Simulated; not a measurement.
# Hf4WF: what a guessed cell relaxes into

Where does this trial cell of Hf4WF go when cell and atoms are let free?

Method: DFT PBE, scalar-relativistic, plane waves, PAW.

1 further run of the same task is left out (set aside as unsound or not needed).

### Step 1. The system as given

Symmetry: F-43m, No. 216, cubic system. Conventional cell: a = 7.296 Å, b = 7.296 Å, c = 7.296 Å, α = 90.00°, β = 90.00°, γ = 90.00°. Hf (site symmetry 3m) is surrounded by 6 Hf at 2.57 to 2.59 Å and 3 W at 3.02 Å and 3 F at 3.03 Å. W (site symmetry -43m) is surrounded by 12 Hf at 3.02 Å and 4 F at 3.16 Å. F (site symmetry -43m) has 12 Hf at 3.03 Å and 4 W at 3.16 Å as nearest neighbours.

As a file:

```cif
data_structure
_symmetry_space_group_name_H-M 'F-43m'
_symmetry_Int_Tables_number 216
_cell_length_a 7.2964
_cell_length_b 7.2964
_cell_length_c 7.2964
_cell_angle_alpha 90.000
_cell_angle_beta 90.000
_cell_angle_gamma 90.000
_cell_volume 388.43
loop_
_atom_site_label
_atom_site_type_symbol
_atom_site_symmetry_multiplicity
_atom_site_Wyckoff_symbol
_atom_site_fract_x
_atom_site_fract_y
_atom_site_fract_z
_atom_site_occupancy
Hf1 Hf 16 e 0.87566 0.37566 0.12434 1
W1 W 4 c 0.25000 0.25000 0.25000 1
F1 F 4 a 0.00000 0.00000 0.00000 1
```

The cell is invented: species swapped into a database cell of ErCu4Au (F-43m, No. 216), with F on the Er sites, Hf on the Cu sites and W on the Au sites. Its size is a rough estimate.

### Step 2. The guess as it stands, on a coarse mesh

Contents of input.yaml:

```yaml
crystal:
  lattice:
    - [0.0, 3.64817789, 3.64817789]
    - [3.64817789, 0.0, 3.64817789]
    - [3.64817789, 3.64817789, 0.0]
  atoms:
    - { symbol: Hf, position: [0.87302357, 0.37565881, 0.37565881] }
    - { symbol: Hf, position: [0.37565881, 0.37565881, 0.37565881] }
    - { symbol: Hf, position: [0.37565881, 0.87302357, 0.37565881] }
    - { symbol: Hf, position: [0.37565881, 0.37565881, 0.87302357] }
    - { symbol: W, position: [0.75, 0.75, 0.75] }
    - { symbol: F, position: [0.0, 0.0, 0.0] }
basis:
  ecutwfc: 420
kpoints:
  mp_grid: { grid: [4, 4, 4] }
hamiltonian:
  xc: pbe
scf:
  occupations: { method: gaussian, width: 0.1 }
  lower_state_search: "off"
output:
  forces: true
  stress: true
  eigenvalues: true
```

Launch:

```sh
dft run input.yaml --threads 1 --pin off --max-ram 2560MiB --backend cpu --events-out ev --progress --plain --runs-dir out
```

What it wrote (excerpt; [...] marks lines left out):

```text
Warning: RAYON_NUM_THREADS=1 ignored (pool sized by the plan → 1); use --threads N
[...]
Pseudopotentials: kind: paw
Pseudopotential: Hf, paw, valence charge 26, recommended cutoff 420 eV (normal), Hf.paw
Pseudopotential: W, paw, valence charge 14, recommended cutoff 420 eV (normal), W.paw
Pseudopotential: F, paw, valence charge 7, recommended cutoff 420 eV (normal), F.paw
Functional definition: PBE
[...]
Crystal: 6 atoms, lattice volume = 97.109 Å³
Basis set: ecut = 420 eV, 1917 PW (Γ), exchange–correlation on 72×72×72 points (8 copies of the dense FFT grid, shifted against one another)
Bands: 75, of which v1, the nominal top of the filled ones, is band 63 counted from 1 (62 counted from 0)
Symmetry: 24 space group operations
[...]
SCF converged after 10 iterations
Free energy (F): -74067.961197 eV
[...]
E sigma→0 (E₀):  -74067.947188 eV
Entropy (-TS):   -0.028017 eV (-4.670 meV/atom)
Fermi energy:    22.345242 eV
[...]
--- Forces (eV/Å), atoms counted from 1 ---
  atom   1  Hf     0.66137922    -0.66137922    -0.66137922
  atom   2  Hf     0.66137922     0.66137922     0.66137922
  atom   3  Hf    -0.66137922     0.66137922    -0.66137922
  atom   4  Hf    -0.66137922    -0.66137922     0.66137922
  atom   5  W      0.00000000    -0.00000000    -0.00000000
  atom   6  F     -0.00000000     0.00000000     0.00000000
[...]
--- Stress (GPa, compression-positive) ---
       38.177319      -0.000000      -0.000000
       -0.000000      38.177319      -0.000000
        0.000000      -0.000000      38.177319
  P = ⅓ Tr σ = 38.1773 GPa (381.773 kbar)
--- Band table (eV; the first three rows and the last of 8) ---
[...]
```

It took 15 s on 1 thread of Arm Neoverse N1, shared host; peak memory 0.36 GiB.

From the probe: pressure 38.2 GPa, largest force 1.15 eV/Å, gap on this mesh none (metal). A cheap, loose relaxation comes first.

[end of part 1 of 3]
